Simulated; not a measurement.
# C₄H₁₂FNO₂Zr: a spread of methods and bases

How do the results and run time of C₄H₁₂FNO₂Zr respond when the settings are drawn wide?

The runs use an electronic-structure code, Gaussian basis; the settings change from run to run.

1 further run of the same task is left out (for a known fault of the program).

## (1) The relaxed structure

The structure was relaxed beforehand with PBE0-D4 in a triple-zeta def2 set. Zr takes a core potential in def2 sets; no spin-orbit term is included.

SMILES `CC[N](C)[Zr]([OH])([F])[O]C`, 21 atoms, charge 0, spin multiplicity 1.

Atoms are counted from 1 here; the program's logs count them from 0.

Bond lengths: C1–C2 1.517 Å, C1–H10 1.095 Å, C1–H11 1.095 Å, C1–H12 1.091 Å, C2–N3 1.445 Å, C2–H13 1.102 Å, C2–H14 1.102 Å, N3–C4 1.445 Å, N3–Zr5 2.040 Å, C4–H15 1.100 Å, C4–H16 1.100 Å, C4–H17 1.092 Å, Zr5–O6 1.933 Å, Zr5–F7 1.935 Å, Zr5–O8 1.921 Å, O6–H18 0.953 Å, O8–C9 1.387 Å, C9–H19 1.095 Å and more. Angles: C2–C1–H10 111.3°, C2–C1–H11 111.5°, C2–C1–H12 110.7°, H10–C1–H11 108.6°, H10–C1–H12 107.3°, H11–C1–H12 107.3°, C1–C2–N3 112.6°, C1–C2–H13 109.4°, C1–C2–H14 109.2°, N3–C2–H13 109.8°, N3–C2–H14 109.7°, H13–C2–H14 105.9°, C2–N3–C4 112.1°, C2–N3–Zr5 124.5°, C4–N3–Zr5 123.4°, N3–C4–H15 111.6°, N3–C4–H16 111.4°, N3–C4–H17 110.9° and more.

## (2) r2SCAN/STO-3G

Options: atoms shaken by 0.15 Å, rVV10 dispersion.

The input, in.yaml:

```yaml
crystal:
  periodic: [false, false, false]
  atoms:
    - {symbol: C, position_ang: [1.579986, -0.884534, -0.644248]}
    - {symbol: C, position_ang: [0.798983, -2.072973, -0.153574]}
    - {symbol: N, position_ang: [-0.436269, -1.219436, -0.196623]}
    - {symbol: C, position_ang: [-1.798422, -1.837257, 0.443186]}
    - {symbol: Zr, position_ang: [-0.816994, 0.965266, -0.478280]}
    - {symbol: O, position_ang: [-2.792025, 1.438031, -0.284627]}
    - {symbol: F, position_ang: [-0.722757, 0.847377, -2.490993]}
    - {symbol: O, position_ang: [-0.001611, 2.192865, 0.426894]}
    - {symbol: C, position_ang: [1.324471, 2.723086, 1.169905]}
    - {symbol: H, position_ang: [2.141979, -0.059918, -0.175504]}
    - {symbol: H, position_ang: [1.532913, -0.403314, -1.948407]}
    - {symbol: H, position_ang: [2.450470, -1.590579, -1.042908]}
    - {symbol: H, position_ang: [0.771655, -2.004760, 0.585472]}
    - {symbol: H, position_ang: [0.347882, -2.715613, -0.616877]}
    - {symbol: H, position_ang: [-1.395439, -2.134066, 1.648270]}
    - {symbol: H, position_ang: [-2.096410, -2.343199, 0.066139]}
    - {symbol: H, position_ang: [-2.872954, -1.219768, 0.591242]}
    - {symbol: H, position_ang: [-3.666280, 1.991056, 0.079173]}
    - {symbol: H, position_ang: [0.976685, 3.197311, 1.658920]}
    - {symbol: H, position_ang: [1.886382, 2.136866, 1.319886]}
    - {symbol: H, position_ang: [2.003401, 3.363500, 0.305597]}
basis:
  gaussian: {orbitals: STO-3G}
hamiltonian: {xc: {name: r2SCAN}, dispersion: rvv10}
```

Launch:

```bash
> dft run in.yaml --threads 4 --pin off --events-out ev --progress --plain --max-ram 66560MiB --backend cpu
```

Output:

```text
Functional definition: r2SCAN+rVV10
  name "r2SCAN+rVV10"
  cite "Furness, Kaplan, Ning, Perdew & Sun, J. Phys. Chem. Lett. 11, 8208 (2020) doi:10.1021/acs.jpclett.0c02405"
  cite "Furness, Kaplan, Ning, Perdew & Sun, J. Phys. Chem. Lett. 11, 9248 (2020) doi:10.1021/acs.jpclett.0c03077"
  cite "Vydrov & Van Voorhis, J. Chem. Phys. 133, 244103 (2010) doi:10.1063/1.3521275"
  cite "Sabatini, Gorni & de Gironcoli, Phys. Rev. B 87, 041108(R) (2013) doi:10.1103/PhysRevB.87.041108"
  cite "Ning et al., Phys. Rev. B 106, 075422 (2022) doi:10.1103/PhysRevB.106.075422"
  parent "r2scan"
  parameter k0 = 0.174
  parameter k1 = 0.065
  parameter a1 = 4.9479
  exchange = r2scan_x(k0 = k0, k1 = k1, a1 = a1)
  correlation = r2scan_c + rvv10(11.95, 0.0093)
1079 factors; integrals over basis functions are off by at most 6.8e-5 eV
mean field evaluation 1: about -107818.5234 eV, gradient 2.5e1 eV
mean field evaluation 2: about -107775.2389 eV, gradient 1.1e2 eV
mean field evaluation 4: about -107820.3787 eV, gradient 6.6e0 eV
mean field evaluation 8: about -107820.2444 eV, gradient 4.5e-1 eV
mean field evaluation 16: about -107820.2454 eV, gradient 5.5e-4 eV
mean field -107820.24536552 eV, -3962.3209339957 hartree, gradient 7.4e-5 eV, S^2 0.000000; 0 other end points of the search recorded, 0 dependent functions left out
reference -107820.24537470 eV, -3962.3209343330 hartree; 54, 54 occupied and 25, 25 virtual orbitals, 1079 factors
Total energy: -107820.24537470 eV, -3962.3209343330 hartree
```

Run time: 7 s. Hardware: 4 threads, shared host.

## (3) wB97M-V/cc-pVTZ-DK

The input, in.yaml:

```yaml
crystal:
  periodic: [false, false, false]
  atoms:
    - {symbol: C, position_ang: [1.645482, -0.988741, -0.891923]}
    - {symbol: C, position_ang: [0.537852, -1.782049, -0.225591]}
    - {symbol: N, position_ang: [-0.672831, -1.012087, -0.057308]}
    - {symbol: C, position_ang: [-1.718109, -1.777065, 0.583771]}
    - {symbol: Zr, position_ang: [-0.894005, 0.933834, -0.627730]}
    - {symbol: O, position_ang: [-2.720473, 1.405931, -0.205223]}
    - {symbol: F, position_ang: [-0.534247, 1.097135, -2.521569]}
    - {symbol: O, position_ang: [0.361190, 2.062745, 0.289138]}
    - {symbol: C, position_ang: [1.382341, 2.669956, 1.004912]}
    - {symbol: H, position_ang: [1.927428, -0.117223, -0.292201]}
    - {symbol: H, position_ang: [1.349054, -0.645785, -1.888185]}
    - {symbol: H, position_ang: [2.539912, -1.602225, -1.011883]}
    - {symbol: H, position_ang: [0.887887, -2.147219, 0.753603]}
    - {symbol: H, position_ang: [0.325254, -2.681311, -0.825700]}
    - {symbol: H, position_ang: [-1.414194, -2.116724, 1.584979]}
    - {symbol: H, position_ang: [-1.975295, -2.672893, -0.000039]}
    - {symbol: H, position_ang: [-2.626105, -1.180165, 0.694214]}
    - {symbol: H, position_ang: [-3.403309, 2.031142, 0.021621]}
    - {symbol: H, position_ang: [0.981605, 3.196529, 1.877959]}
    - {symbol: H, position_ang: [2.109755, 1.929266, 1.358453]}
    - {symbol: H, position_ang: [1.910809, 3.396949, 0.378693]}
basis:
  gaussian: {orbitals: cc-pVTZ-DK}
hamiltonian: {xc: {name: wB97M-V}}
output: {forces: true}
```

Launch:

```bash
> dft run in.yaml --threads 4 --pin off --events-out ev --progress --plain --max-ram 66560MiB --backend cuda --devices 0, --max-vram 37GiB
```

Output, shortened:

```text
Functional definition: wB97M-V
  name "wB97M-V"
  cite "Mardirossian & Head-Gordon, J. Chem. Phys. 144, 214110 (2016) doi:10.1063/1.4952647"
  cite "Becke, J. Chem. Phys. 107, 8554 (1997) doi:10.1063/1.475007"
  cite "Vydrov & Van Voorhis, J. Chem. Phys. 133, 244103 (2010) doi:10.1063/1.3521275"
  # Of w^i u^j: cxij and so on, Table III.
[...]
  gx(w, u) = 1 - cx + cx01*u + cx10*w
  gss(w, u) = css00 + css04*u^4 + css10*w + css20*w^2 + css43*w^4*u^3
  gos(w, u) = cos00 + cos10*w + (cos20 + cos21*u)*w^2 + (cos60 + cos61*u)*w^6
[...]
      + integral(e_c_pw_mod_opposite_spin*gos(b97_w_opposite, b97_u_opposite)) + vv10(b, c)
2657 factors; their error is unknown
624 factors; integrals over basis functions are off by at most 1.1e-5 eV
[...]
Atom 11 at     2.539912    -1.602225    -1.011883 Å, force    -0.070317     0.055244     0.007665 eV/Å
Atom 12 at     0.887887    -2.147219     0.753603 Å, force    -0.024048     0.031988    -0.085334 eV/Å
Atom 13 at     0.325254    -2.681311    -0.825700 Å, force     0.024037     0.077820     0.050818 eV/Å
Atom 14 at    -1.414194    -2.116724     1.584979 Å, force    -0.027706     0.028534    -0.086415 eV/Å
Atom 15 at    -1.975295    -2.672893    -0.000039 Å, force     0.020165     0.075702     0.053422 eV/Å
Atom 16 at    -2.626105    -1.180165     0.694214 Å, force     0.070921    -0.049508    -0.008631 eV/Å
Atom 17 at    -3.403309     2.031142     0.021621 Å, force    -0.040952     0.014242     0.016108 eV/Å
Atom 18 at     0.981605     3.196529     1.877959 Å, force     0.047812    -0.053282    -0.088238 eV/Å
Atom 19 at     2.109755     1.929266     1.358453 Å, force    -0.074733     0.067958    -0.036704 eV/Å
Atom 20 at     1.910809     3.396949     0.378693 Å, force    -0.050444    -0.074346     0.069414 eV/Å
Dipole moment:     0.037788     0.053214     0.496610 e Å
```

It took 17 s on 1 × H100 (card shared with other runs) with 4 threads, shared host; peak host memory 1.4 GiB.

Largest force 0.470 eV/Å, dipole 2.41 D.

## (4) B97M-V/def2-TZVPD

Set apart from the defaults: the search for lower states set to off.

in.yaml: that of step 3 with these lines changed.

```diff
@@ -25,4 +25,4 @@
 basis:
-  gaussian: {orbitals: cc-pVTZ-DK}
-hamiltonian: {xc: {name: wB97M-V}}
-output: {forces: true}
+  gaussian: {orbitals: def2-TZVPD}
+hamiltonian: {xc: {name: B97M-V}}
+scf: {lower_state_search: off}
```

The command is unchanged.

Output, shortened:

```text
Functional definition: B97M-V
  name "B97M-V"
  cite "Mardirossian & Head-Gordon, J. Chem. Phys. 142, 074111 (2015) doi:10.1063/1.4907719"
  cite "Becke, J. Chem. Phys. 107, 8554 (1997) doi:10.1063/1.475007"
  cite "Vydrov & Van Voorhis, J. Chem. Phys. 133, 244103 (2010) doi:10.1063/1.3521275"
  # Of w^i u^j: cxij and so on, Table III.
[...]
  gx(w, u) = cx00 + cx01*u + cx02*u^2 + (cx10 + cx11*u)*w
  gss(w, u) = css00 + css02*u^2 + css10*w + (css32*w^3 + css42*w^4)*u^2
  gos(w, u) = cos00 + cos01*u + cos03*u^3 + cos10*w + cos32*w^3*u^2
[...]
      + integral(e_c_pw_mod_opposite_spin*gos(b97_w_opposite, b97_u_opposite)) + vv10(b, c)
[...]
2373 factors; their error is unknown
[...]
mean field -13935.08620225 eV, -512.1049723919 hartree, gradient 2.9e-6 eV, S^2 0.000000; 0 other end points of the search recorded, 0 dependent functions left out
reference -13935.08631105 eV, -512.1049763903 hartree; 40, 40 occupied and 413, 413 virtual orbitals, 2373 factors
Total energy: -13935.08631105 eV, -512.1049763903 hartree
Checks for a lower state left out: stability, starts, cluster_reference, orbital_swaps, neighbouring_geometries, increment
```

It took 8 s on 1 × H100 (card shared with other runs) with 4 threads, shared host; peak host memory 1 GiB.

## (5) revPBE0/STO-3G

Set apart from the defaults: coordinates scaled by 0.92, a grid of angular degree 47, D4 dispersion, high accuracy.

The input, in.yaml:

```yaml
crystal:
  periodic: [false, false, false]
  atoms:
    - {symbol: C, position_ang: [1.513844, -0.909642, -0.820569]}
    - {symbol: C, position_ang: [0.494824, -1.639485, -0.207544]}
    - {symbol: N, position_ang: [-0.619004, -0.931120, -0.052723]}
    - {symbol: C, position_ang: [-1.580660, -1.634899, 0.537069]}
    - {symbol: Zr, position_ang: [-0.822485, 0.859127, -0.577511]}
    - {symbol: O, position_ang: [-2.502836, 1.293456, -0.188805]}
    - {symbol: F, position_ang: [-0.491507, 1.009364, -2.319844]}
    - {symbol: O, position_ang: [0.332294, 1.897725, 0.266007]}
    - {symbol: C, position_ang: [1.271753, 2.456359, 0.924519]}
    - {symbol: H, position_ang: [1.773234, -0.107845, -0.268825]}
    - {symbol: H, position_ang: [1.241130, -0.594122, -1.737130]}
    - {symbol: H, position_ang: [2.336719, -1.474047, -0.930933]}
    - {symbol: H, position_ang: [0.816856, -1.975441, 0.693315]}
    - {symbol: H, position_ang: [0.299234, -2.466806, -0.759644]}
    - {symbol: H, position_ang: [-1.301058, -1.947386, 1.458181]}
    - {symbol: H, position_ang: [-1.817272, -2.459061, -0.000035]}
    - {symbol: H, position_ang: [-2.416017, -1.085752, 0.638677]}
    - {symbol: H, position_ang: [-3.131044, 1.868651, 0.019891]}
    - {symbol: H, position_ang: [0.903076, 2.940807, 1.727723]}
    - {symbol: H, position_ang: [1.940975, 1.774925, 1.249777]}
    - {symbol: H, position_ang: [1.757944, 3.125193, 0.348397]}
basis:
  gaussian: {orbitals: STO-3G, final_grid: {core_spheres: 20, valence_spheres: 16, degree: 47}}
hamiltonian: {xc: {name: revPBE0}, dispersion: d4}
accuracy: high
output: {forces: true}
```

Launch:

```bash
> dft run in.yaml --threads 4 --pin off --events-out ev --progress --plain --max-ram 66560MiB --backend cpu
```

Output, shortened:

```text
Functional definition: revPBE0
  name "revPBE0"
  cite "Zhang & Yang, Phys. Rev. Lett. 80, 890 (1998) doi:10.1103/PhysRevLett.80.890"
  cite "Adamo & Barone, J. Chem. Phys. 110, 6158 (1999) doi:10.1063/1.478522"
  cite "Perdew, Burke & Ernzerhof, Phys. Rev. Lett. 77, 3865 (1996) doi:10.1103/PhysRevLett.77.3865"
[...]
1864 factors; integrals over basis functions are off by at most 5.3e-9 eV
[...]
mean field -107845.38087904 eV, -3963.2446470799 hartree, gradient 2.6e-8 eV, S^2 0.000000; 0 other end points of the search recorded, 0 dependent functions left out
[...]
reference -107845.38088245 eV, -3963.2446472053 hartree; 54, 54 occupied and 25, 25 virtual orbitals, 1864 factors
Total energy: -107846.69241329 eV, -3963.2928450746 hartree
Atom 0 at     1.513844    -0.909642    -0.820569 Å, force     1.708736     0.964400    -0.873882 eV/Å
[...]
Atom 11 at     2.336719    -1.474047    -0.930933 Å, force     4.103422    -2.675016    -0.600335 eV/Å
Atom 12 at     0.816856    -1.975441     0.693315 Å, force     1.775005    -1.886852     4.290552 eV/Å
Atom 13 at     0.299234    -2.466806    -0.759644 Å, force    -0.680875    -4.258524    -2.605615 eV/Å
Atom 14 at    -1.301058    -1.947386     1.458181 Å, force     1.091721    -1.727973     4.574282 eV/Å
Atom 15 at    -1.817272    -2.459061    -0.000035 Å, force    -1.377699    -4.189262    -2.407915 eV/Å
Atom 16 at    -2.416017    -1.085752     0.638677 Å, force    -4.252350     2.560540     0.607823 eV/Å
Atom 17 at    -3.131044     1.868651     0.019891 Å, force    -7.496387     6.361710     2.381558 eV/Å
Atom 18 at     0.903076     2.940807     1.727723 Å, force    -1.474038     2.808044     4.509520 eV/Å
Atom 19 at     1.940975     1.774925     1.249777 Å, force     3.850651    -3.263053     1.953141 eV/Å
Atom 20 at     1.757944     3.125193     0.348397 Å, force     3.008891     3.784157    -2.690392 eV/Å
Dipole moment:    -0.053904     0.224770     0.210569 e Å
```

Wall time 11 s (4 threads, shared host); peak memory 0.44 GiB.

Largest force 10.116 eV/Å, dipole 1.50 D.

[end of part 1 of 2]

Hardware used for the timed runs behind this: 4 threads (processor not recorded), plus one NVIDIA H100 GPU for 6 of the runs. Some GPUs were shared with other jobs. The program was a development build.
